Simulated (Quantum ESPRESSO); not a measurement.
# SrMg (P1) in Quantum ESPRESSO: further runs

One crystal, SrMg, is run at these levels: PBE, PBE+D3(BJ), LDA+rVV10; tasks: single point, relaxation of the atoms.

Program: Quantum ESPRESSO 7.5. These are calculated values, not measurements. Logs are shortened: lines on timing, memory, paths and dates and some standing lists are left out, and cuts for length are marked.

**1. Starting point**

The typed cell holds 2 atoms: a = 4.052 Å, b = 4.052 Å, c = 5.589 Å, α = 90.00°, β = 90.00°, γ = 120.00°.

The cell comes from a database or a generator and needn't be the stable form of this composition.

**2. Single point, PBE**

run.py

```python
import numpy as np
from ase.calculators.espresso import Espresso, EspressoProfile
from ase.io import read

atoms = read('SrMg.cif')

input_data = {
    'control': {'calculation': 'scf', 'prefix': 'pwscf', 'outdir': './tmp', 'tprnfor': True, 'tstress': True, 'disk_io': 'nowf'},
    'system': {'ecutwfc': 55.0, 'ecutrho': 440.0, 'nbnd': 12, 'occupations': 'smearing', 'smearing': 'fd', 'degauss': 0.00367493},
    'electrons': {'conv_thr': 4e-10, 'electron_maxstep': 120, 'mixing_beta': 0.5},
}
pseudopotentials = {'Sr': 'Sr_pbe_v1.uspp.F.UPF', 'Mg': 'Mg.pbe-n-kjpaw_psl.0.3.0.UPF'}
profile = EspressoProfile(command='pw.x', pseudo_dir='pseudo')
dft = Espresso(profile=profile, input_data=input_data, pseudopotentials=pseudopotentials, kpts=(8, 8, 5), koffset=(0, 0, 0))
atoms.calc = dft

print(f'energy {atoms.get_potential_energy():.8f} eV')
print('forces (eV/A)')
print(np.round(atoms.get_forces(), 6))
print('stress (eV/A^3, Voigt)')
print(np.round(atoms.get_stress(), 8))
print(f'Fermi level {dft.get_fermi_level():.4f} eV')
```

SrMg.cif

```cif
data_SrMg
_cell_length_a 4.05167434
_cell_length_b 4.05167433
_cell_length_c 5.58938000
_cell_angle_alpha 90.00000000
_cell_angle_beta 90.00000000
_cell_angle_gamma 120.00000004
_space_group_name_H-M_alt 'P1'
_space_group_name_Hall 'P 1'
_space_group_IT_number 1
loop_
_space_group_symop_operation_xyz
'x,y,z'
loop_
_atom_site_label
_atom_site_type_symbol
_atom_site_symmetry_multiplicity
_atom_site_Wyckoff_symbol
_atom_site_fract_x
_atom_site_fract_y
_atom_site_fract_z
_atom_site_occupancy
Sr1 Sr 1 a 0.9174593600 0.9013390900 0.9734335500 1
Mg1 Mg 1 a 0.7492073100 0.4319942400 0.5265664500 1
```

Potentials or basis: SSSP 1.3 efficiency PBE.

The run is started by

```console
$ OMP_NUM_THREADS=1 python run.py
```

What it wrote:

```text
energy -1411.14977524 eV
forces (eV/A)
[[-0.061077  0.860643  0.873107]
 [ 0.061077 -0.860643 -0.873107]]
stress (eV/A^3, Voigt)
[ 0.01043853 -0.01237768 -0.02267023 -0.01291664  0.00109903  0.00680079]
Fermi level 4.4426 eV
```

espresso.pwi:

```text
&CONTROL
   calculation      = 'scf'
   tstress          = .true.
   tprnfor          = .true.
   outdir           = './tmp'
   prefix           = 'pwscf'
   disk_io          = 'nowf'
   pseudo_dir       = 'pseudo'
/
&SYSTEM
   nbnd             = 12
   ecutwfc          = 55.0
   ecutrho          = 440.0
   occupations      = 'smearing'
   degauss          = 0.00367493
   smearing         = 'fd'
   ntyp             = 2
   nat              = 2
   ibrav            = 0
/
&ELECTRONS
   electron_maxstep = 120
   conv_thr         = 4e-10
   mixing_beta      = 0.5
/
&IONS
/
&CELL
/
&FCP
/
&RISM
/
ATOMIC_SPECIES
Sr 87.62 Sr_pbe_v1.uspp.F.UPF
Mg 24.305 Mg.pbe-n-kjpaw_psl.0.3.0.UPF

K_POINTS automatic
8 8 5  0 0 0

CELL_PARAMETERS angstrom
4.05167434000000 0.00000000000000 0.00000000000000
-2.02583716744964 3.50885289622699 0.00000000000000
0.00000000000000 0.00000000000000 5.58938000000000

ATOMIC_POSITIONS angstrom
Sr 1.8912803179 3.1626662764 5.4408900157  
Mg 2.1603940458 1.5158042402 2.9431799843
```

espresso.pwo:

```text
This program is part of the open-source Quantum ESPRESSO suite
     for quantum simulation of materials; please cite
         "P. Giannozzi et al., J. Phys.:Condens. Matter 21 395502 (2009);
         "P. Giannozzi et al., J. Phys.:Condens. Matter 29 465901 (2017);
         "P. Giannozzi et al., J. Chem. Phys. 152 154105 (2020);
     in publications or presentations arising from this work. More details at

Warning: card &CELL ignored
Warning: card &FCP ignored
Warning: card &RISM ignored

     file Mg.pbe-n-kjpaw_psl.0.3.0.UPF: wavefunction(s)  3S renormalized

     G-vector sticks info
     --------------------
     sticks:   dense  smooth     PW     G-vecs:    dense   smooth      PW
     Sum        1789     889    253                83711    29461    4659

     Using Slab Decomposition

     bravais-lattice index     =            0
     lattice parameter (alat)  =       7.6566  a.u.
     unit-cell volume          =     536.2409 (a.u.)^3
     number of atoms/cell      =            2
     number of atomic types    =            2
     number of electrons       =        12.00
     number of Kohn-Sham states=           12
     kinetic-energy cutoff     =      55.0000  Ry
     charge density cutoff     =     440.0000  Ry
     scf convergence threshold =      4.0E-10
     mixing beta               =       0.5000
     number of iterations used =            8  plain     mixing
     Exchange-correlation= SLA  PW   PBX  PBC
                           (   1   4   3   4   0   0   0)

     celldm(1)=   7.656555  celldm(2)=   0.000000  celldm(3)=   0.000000
     celldm(4)=   0.000000  celldm(5)=   0.000000  celldm(6)=   0.000000

     crystal axes: (cart. coord. in units of alat)
               a(1) = (   1.000000   0.000000   0.000000 )
               a(2) = (  -0.500000   0.866025   0.000000 )
               a(3) = (   0.000000   0.000000   1.379524 )

     reciprocal axes: (cart. coord. in units 2 pi/alat)
               b(1) = (  1.000000  0.577350 -0.000000 )
               b(2) = (  0.000000  1.154701  0.000000 )
               b(3) = (  0.000000 -0.000000  0.724888 )

     PseudoPot. # 1 for Sr read from file:
     Sr_pbe_v1.uspp.F.UPF
     Pseudo is Ultrasoft + core correction, Zval = 10.0
     Generated by new atomic code, or converted to UPF format
     Using radial grid of  883 points,  6 beta functions with:
                l(1) =   0
                l(2) =   0
                l(3) =   1
                l(4) =   1
                l(5) =   2
                l(6) =   2
     Q(r) pseudized with  6 coefficients,  rinner =    1.400   1.400   1.400
                                                       1.400   1.400

     PseudoPot. # 2 for Mg read from file:
     Mg.pbe-n-kjpaw_psl.0.3.0.UPF
     Pseudo is Projector augmented-wave + core cor, Zval =  2.0
     Generated using "atomic" code by A. Dal Corso  v.5.0.99 svn rev. 10869
     Shape of augmentation charge: PSQ
     Using radial grid of 1129 points,  4 beta functions with:
                l(1) =   0
                l(2) =   0
                l(3) =   1
                l(4) =   1
     Q(r) pseudized with 0 coefficients

     atomic species   valence    mass     pseudopotential
     Sr               10.00    87.62000     Sr( 1.00)
     Mg                2.00    24.30500     Mg( 1.00)

     No symmetry found

   Cartesian axes

     site n.     atom                  positions (alat units)
         1        Sr     tau(   1) = (   0.4667898   0.7805825   1.3428745  )
         2        Mg     tau(   2) = (   0.5332102   0.3741180   0.7264108  )

     number of k points=   162  Fermi-Dirac smearing, width (Ry)=  0.0037

     Number of k-points >= 100: set verbosity='high' to print them.

     Dense  grid:    83711 G-vectors     FFT dimensions: (  54,  54,  72)

     Smooth grid:    29461 G-vectors     FFT dimensions: (  40,  40,  50)

     Initial potential from superposition of free atoms

     starting charge      11.9654, renormalised to      12.0000

     negative rho (up, down):  6.351E-02 0.000E+00
     Starting wfcs are   17 randomized atomic wfcs

     Self-consistent Calculation

     iteration #  1     ecut=    55.00 Ry     beta= 0.50
     Davidson diagonalization with overlap
     ethr =  1.00E-02,  avg # of iterations =  3.5

     Threshold (ethr) on eigenvalues was too large:
     Diagonalizing with lowered threshold

     Davidson diagonalization with overlap
     ethr =  2.06E-04,  avg # of iterations =  3.9

     negative rho (up, down):  6.413E-02 0.000E+00

     total energy              =    -103.71452452 Ry
     estimated scf accuracy    <       0.02562019 Ry

     iteration #  2     ecut=    55.00 Ry     beta= 0.50
     Davidson diagonalization with overlap
     ethr =  2.14E-04,  avg # of iterations =  1.7

     negative rho (up, down):  6.481E-02 0.000E+00

     total energy              =    -103.71699447 Ry
     estimated scf accuracy    <       0.00448328 Ry

     iteration #  3     ecut=    55.00 Ry     beta= 0.50
     Davidson diagonalization with overlap
     ethr =  3.74E-05,  avg # of iterations =  2.8

     negative rho (up, down):  6.544E-02 0.000E+00

     total energy              =    -103.71747518 Ry
     estimated scf accuracy    <       0.00086162 Ry

     iteration #  4     ecut=    55.00 Ry     beta= 0.50
     Davidson diagonalization with overlap
     ethr =  7.18E-06,  avg # of iterations =  3.7

     negative rho (up, down):  6.567E-02 0.000E+00

     total energy              =    -103.71755976 Ry
     estimated scf accuracy    <       0.00006359 Ry

     iteration #  5     ecut=    55.00 Ry     beta= 0.50
     Davidson diagonalization with overlap
     ethr =  5.30E-07,  avg # of iterations =  5.1

     negative rho (up, down):  6.570E-02 0.000E+00

     total energy              =    -103.71760267 Ry
     estimated scf accuracy    <       0.00000793 Ry

     iteration #  6     ecut=    55.00 Ry     beta= 0.50
     Davidson diagonalization with overlap
     ethr =  6.61E-08,  avg # of iterations =  2.0

     negative rho (up, down):  6.566E-02 0.000E+00

     total energy              =    -103.71760433 Ry
     estimated scf accuracy    <       0.00000021 Ry

     iteration #  7     ecut=    55.00 Ry     beta= 0.50
     Davidson diagonalization with overlap
     ethr =  1.72E-09,  avg # of iterations =  5.2

     negative rho (up, down):  6.565E-02 0.000E+00

     total energy              =    -103.71760452 Ry
     estimated scf accuracy    <       0.00000003 Ry

     iteration #  8     ecut=    55.00 Ry     beta= 0.50
     Davidson diagonalization with overlap
     ethr =  2.09E-10,  avg # of iterations =  2.8

     negative rho (up, down):  6.565E-02 0.000E+00

     total energy              =    -103.71760453 Ry
     estimated scf accuracy    <          4.5E-10 Ry

     iteration #  9     ecut=    55.00 Ry     beta= 0.50
     Davidson diagonalization with overlap
     ethr =  3.79E-12,  avg # of iterations =  4.8

     negative rho (up, down):  6.565E-02 0.000E+00

     End of self-consistent calculation

     Number of k-points >= 100: set verbosity='high' to print the bands.

     the Fermi energy is     4.4426 ev

!    total energy              =    -103.71760453 Ry
     estimated scf accuracy    <          1.7E-11 Ry
     smearing contrib. (-TS)   =      -0.00092749 Ry
     internal energy E=F+TS    =    -103.71667704 Ry

     The total energy is F=E-TS. E is the sum of the following terms:
     one-electron contribution =     -30.83995388 Ry
     hartree contribution      =      17.03579030 Ry
     xc contribution           =     -19.71297063 Ry
     ewald contribution        =     -38.90469565 Ry
     one-center paw contrib.   =     -31.29484717 Ry

     convergence has been achieved in   9 iterations

     negative rho (up, down):  6.565E-02 0.000E+00

     Forces acting on atoms (cartesian axes, Ry/au):

     atom    1 type  1   force =    -0.00237551    0.03347367    0.03395845
     atom    2 type  2   force =     0.00237551   -0.03347367   -0.03395845

     Total force =     0.067517     Total SCF correction =     0.000005

     Computing stress (Cartesian axis) and pressure

     negative rho (up, down):  6.565E-02 0.000E+00
          total   stress  (Ry/bohr**3)                   (kbar)     P=       13.14
  -0.00011369  -0.00007407  -0.00001197          -16.72      -10.90       -1.76
  -0.00007407   0.00013481   0.00014068          -10.90       19.83       20.69
  -0.00001197   0.00014068   0.00024691           -1.76       20.69       36.32

=------------------------------------------------------------------------------=
   JOB DONE.
=------------------------------------------------------------------------------=
```

Wall time 41 s (1 thread of AMD EPYC 9R45 (Zen 5), shared host); peak memory 0.43 GiB.

What came out:

| Item | Value |
| --- | --- |
| Free energy | -1411.1499 eV |
| Pressure | 1.3 GPa |
| Largest force | 1.227 eV/Å |
| Band gap on the k mesh | none (metal or under the smearing width) |

Forces in eV/Å, atoms in the order of the input:
```
Sr  -0.061  0.861  0.873
Mg   0.061 -0.861 -0.873
```

Stress tensor (GPa, compression positive):
```
-1.67 -1.09 -0.18
-1.09  1.98  2.07
-0.18  2.07  3.63
```

Levels at points of the mesh, in eV from the Fermi level:
```
            k point  band 4  band 5  band 6  band 7  band 8  band 9
 (0.00, 0.00, 0.00)  -18.16   -4.72   -0.58    0.48    2.45    2.62
(0.00, -0.50, 0.00)  -18.24   -1.71   -1.60    0.13    0.65    3.37
(0.50, -0.50, 0.00)  -18.23   -2.05   -1.26    0.33    0.58    3.15
(-0.50, 0.00, 0.00)  -18.22   -2.26   -1.08    0.55    0.68    2.82
```

Caveat: forces of over 1 eV/Å show positions far from the minimum, so gaps and moduli don't describe the material at rest.

**3. Relaxation of the atoms, PBE+D3(BJ)**

run.py

```python
import numpy as np
from ase.calculators.espresso import Espresso, EspressoProfile
from ase.io import read

atoms = read('POSCAR')

input_data = {
    'control': {'calculation': 'scf', 'prefix': 'pwscf', 'outdir': './tmp', 'tprnfor': True, 'tstress': True, 'disk_io': 'low'},
    'system': {'ecutwfc': 84.0, 'nbnd': 16, 'input_dft': 'pbe', 'occupations': 'smearing', 'smearing': 'fd', 'degauss': 0.00734986, 'vdw_corr': 'grimme-d3', 'dftd3_version': 4},
    'electrons': {'conv_thr': 4e-10, 'electron_maxstep': 120, 'mixing_beta': 0.5},
}
pseudopotentials = {'Sr': 'Sr.upf', 'Mg': 'Mg.upf'}
profile = EspressoProfile(command='pw.x', pseudo_dir='pseudo')
dft = Espresso(profile=profile, input_data=input_data, pseudopotentials=pseudopotentials, kpts=(4, 4, 2), koffset=(0, 0, 0))
atoms.calc = dft

from ase.optimize import BFGS
done = BFGS(atoms, trajectory='opt.traj').run(fmax=0.02, steps=30)
print('converged', done)
print(f'energy {atoms.get_potential_energy():.8f} eV')
print('forces (eV/A)')
print(np.round(atoms.get_forces(), 6))
print('stress (eV/A^3, Voigt)')
print(np.round(atoms.get_stress(), 8))
print(f'Fermi level {dft.get_fermi_level():.4f} eV')
```

POSCAR

```
SrMg
1.0
    4.0516743400      0.0000000000      0.0000000000
   -2.0258371700      3.5088529000      0.0000000000
    0.0000000000      0.0000000000      5.5893800000
Sr Mg
1 1
Direct
    0.9174593600      0.9013390900      0.9734335500
    0.7492073100      0.4319942400      0.5265664500
```

Potentials or basis: PseudoDojo 0.4.1 SR LDA stringent.

The run is started by

```console
$ OMP_NUM_THREADS=1 python run.py
```

It took 3 min on 1 thread of AMD EPYC 9R45 (Zen 5), shared host; peak memory 0.12 GiB.

It converged, with:

* Free energy: -2554.7075 eV
* Energy gained by relaxing: 190.9 meV/atom
* Ionic steps: 16
* Pressure after relaxing: -0.5 GPa
* Largest force after relaxing: 0.009 eV/Å
* Band gap on the k mesh: none (metal or under the smearing width)

Forces in eV/Å, atoms in the order of the input:
```
Sr  -0.005  0.006  0.004
Mg   0.005 -0.006 -0.004
```

Stress tensor (GPa, compression positive):
```
 0.02  0.02  0.00
 0.02  0.07  0.00
 0.00  0.00 -1.52
```

The path:
| step | energy change (eV) | largest force (eV/Å) |
| --- | --- | --- |
| 1 | 0.0000 | 1.2289 |
| 2 | -0.0413 | 1.1225 |
| 3 | -0.2896 | 0.3785 |
| 4 | -0.3158 | 0.3154 |
| 5 | -0.3225 | 0.3210 |
| 6 | -0.3280 | 0.3219 |
| 7 | -0.3409 | 0.3067 |
| 8 | -0.3564 | 0.2493 |
| 9 | -0.3701 | 0.1520 |
| 10 | -0.3729 | 0.1288 |
| 11 | -0.3742 | 0.1221 |
| 12 | -0.3750 | 0.1154 |
| 13 | -0.3764 | 0.1018 |
| 14 | -0.3794 | 0.0712 |
| 15 | -0.3814 | 0.0312 |
| 16 | -0.3817 | 0.0087 |

Final structure:
```xyz
2
Lattice="4.0517 0.0000 0.0000 -2.0258 3.5089 0.0000 0.0000 0.0000 5.5894" Properties=species:S:1:pos:R:3 pbc="T T T"
Sr    2.0280    3.5058    5.5885
Mg    2.0236    1.1727    2.7956
```

Levels at points of the mesh, in eV from the Fermi level:
```
             k point  band 6  band 7  band 8  band 9  band 10  band 11  band 12  band 13  band 14  band 15
  (0.00, 0.00, 0.00)  -18.46  -18.29  -18.29   -4.91    -0.62     0.19     2.49     2.49     4.22     4.22
 (0.00, 0.00, -0.50)  -18.47  -18.29  -18.29   -3.87    -3.09     1.94     2.63     2.63     3.71     3.72
 (0.00, -0.50, 0.00)  -18.54  -18.42  -18.35   -2.18    -1.50     0.16     0.63     3.38     3.51     3.69
(0.00, -0.50, -0.50)  -18.54  -18.43  -18.35   -2.00    -0.72    -0.67     0.48     2.39     2.62     4.69
 (0.50, -0.50, 0.00)  -18.54  -18.42  -18.35   -2.19    -1.49     0.17     0.63     3.38     3.49     3.69
 (-0.50, 0.00, 0.00)  -18.54  -18.42  -18.35   -2.18    -1.49     0.17     0.63     3.38     3.50     3.69
(0.50, -0.50, -0.50)  -18.54  -18.43  -18.35   -1.99    -0.72    -0.67     0.48     2.39     2.62     4.69
(-0.50, 0.00, -0.50)  -18.54  -18.43  -18.35   -2.00    -0.72    -0.67     0.48     2.39     2.62     4.69
```

Caveat: the k mesh is coarse (spacing up to 0.56 Å⁻¹), so the values aren't converged; the potentials were made for another functional, which shifts forces and pressure; pairwise dispersion overbinds metals, which lowers pressure and volume.

**4. Single point, LDA+rVV10**

pw.in

```
&CONTROL
  calculation = 'scf'
  prefix = 'pwscf'
  outdir = './tmp'
  pseudo_dir = './pseudo'
  tprnfor = .true.
  tstress = .true.
  disk_io = 'low'
/
&SYSTEM
  ibrav = 0
  nat = 2
  ntyp = 2
  ecutwfc = 84
  nbnd = 16
  input_dft = 'sla+pw+nogx+nogc+vv10'
  occupations = 'smearing'
  smearing = 'mp'
  degauss = 0.01469973
/
&ELECTRONS
  conv_thr = 4d-10
  electron_maxstep = 120
  mixing_beta = 0.5
/
ATOMIC_SPECIES
Sr    87.6200 Sr.upf
Mg    24.3050 Mg.upf
CELL_PARAMETERS angstrom
   4.0516743400    0.0000000000    0.0000000000
  -2.0258371700    3.5088529000    0.0000000000
   0.0000000000    0.0000000000    5.5893800000
ATOMIC_POSITIONS crystal
Sr     0.9174593600    0.9013390900    0.9734335500
Mg     0.7492073100    0.4319942400    0.5265664500
K_POINTS automatic
8 8 5 0 0 0
```

pp_density.in

```
&INPUTPP
  prefix = 'pwscf'
  outdir = './tmp'
  filplot = 'density.dat'
  plot_num = 0
/
&PLOT
  nfile = 1
  filepp(1) = 'density.dat'
  iflag = 3
  output_format = 6
  fileout = 'density.cube'
/
```

pp_potential.in

```
&INPUTPP
  prefix = 'pwscf'
  outdir = './tmp'
  filplot = 'potential.dat'
  plot_num = 11
/
&PLOT
  nfile = 1
  filepp(1) = 'potential.dat'
  iflag = 3
  output_format = 6
  fileout = 'potential.cube'
/
```

pp_elf.in

```
&INPUTPP
  prefix = 'pwscf'
  outdir = './tmp'
  filplot = 'elf.dat'
  plot_num = 8
/
&PLOT
  nfile = 1
  filepp(1) = 'elf.dat'
  iflag = 3
  output_format = 6
  fileout = 'elf.cube'
/
```

The run is started by

```console
$ OMP_NUM_THREADS=1 pw.x -in pw.in > pw.out
$ OMP_NUM_THREADS=1 pp.x -in pp_density.in > pp_density.out
$ OMP_NUM_THREADS=1 pp.x -in pp_potential.in > pp_potential.out
$ OMP_NUM_THREADS=1 pp.x -in pp_elf.in > pp_elf.out
```

Run time: 91 s. Hardware: 1 thread of AMD EPYC 9R45 (Zen 5), shared host; peak memory 0.44 GiB.

Results (log left out):

| Property | Result |
| --- | --- |
| Free energy | -2543.1420 eV |
| Pressure | -0.7 GPa |
| Largest force | 1.119 eV/Å |
| Band gap on the k mesh | none (metal or under the smearing width) |

Forces on the atoms (eV/Å):
```
Sr  -0.058  0.798  0.782
Mg   0.058 -0.798 -0.782
```

Stress tensor (GPa, compression positive):
```
-3.42 -0.93 -0.18
-0.93 -0.23  1.99
-0.18  1.99  1.44
```

Levels at points of the mesh, in eV from the Fermi level:
```csv
k point,band 8,band 9,band 10,band 11,band 12,band 13
"(0.00, 0.00, 0.00)",-18.04,-4.74,-0.64,0.50,2.38,2.54
"(0.00, -0.50, 0.00)",-18.12,-1.73,-1.62,0.11,0.59,3.30
"(0.50, -0.50, 0.00)",-18.11,-2.10,-1.25,0.30,0.52,3.10
"(-0.50, 0.00, 0.00)",-18.10,-2.31,-1.04,0.51,0.65,2.79
```


**5. The reference run**

An earlier run on the cell as given: functional PBE; potentials or basis SSSP 1.3 efficiency PBE; cutoff 748 eV; density cutoff 5987 eV; k mesh 8 × 8 × 5; occupations fermi-dirac, width 0.05 eV; no spin polarisation.

* Pressure: 1.3 GPa
* Largest force: 1.227 eV/Å
* Band gap on the k mesh: none (metal or under the smearing width)

**6. The runs side by side**

```tsv
task	level	potentials or basis	cell	k mesh	cutoff (eV)	smearing	ASE optimiser	form of the LDA correlation	rVV10 parameter b	mesh quality	gap on the mesh (eV)	pressure (GPa)	largest force (eV/Å)
single point	PBE	SSSP 1.3 efficiency PBE	as given	8 × 8 × 5	748	fermi-dirac 0.05 eV	-	-	-	not flagged	none	1.3	1.23
relaxation of the atoms	PBE+D3(BJ)	PseudoDojo 0.4.1 SR LDA stringent	atoms relaxed	4 × 4 × 2	1143	fermi-dirac 0.1 eV	BFGS	-	-	coarse	none	-0.5	0.01
single point	LDA+rVV10	PseudoDojo 0.4.1 SR LDA stringent	as given	8 × 8 × 5	1143	methfessel-paxton 0.2 eV	-	PW92	6.3	not flagged	none	-0.7	1.12
```

Alike in all rows: no spin polarisation.

Caveats: some runs use coarse meshes; forces of over 1 eV/Å show positions far from the minimum, so gaps and moduli don't describe the material at rest (some runs); pairwise dispersion overbinds metals, which lowers pressure and volume (some runs); the potentials were made for another functional, which shifts forces and pressure (some runs); rVV10's parameter b was fitted to another functional (some runs).

Absolute energies hang on the potentials; compare differences alone.
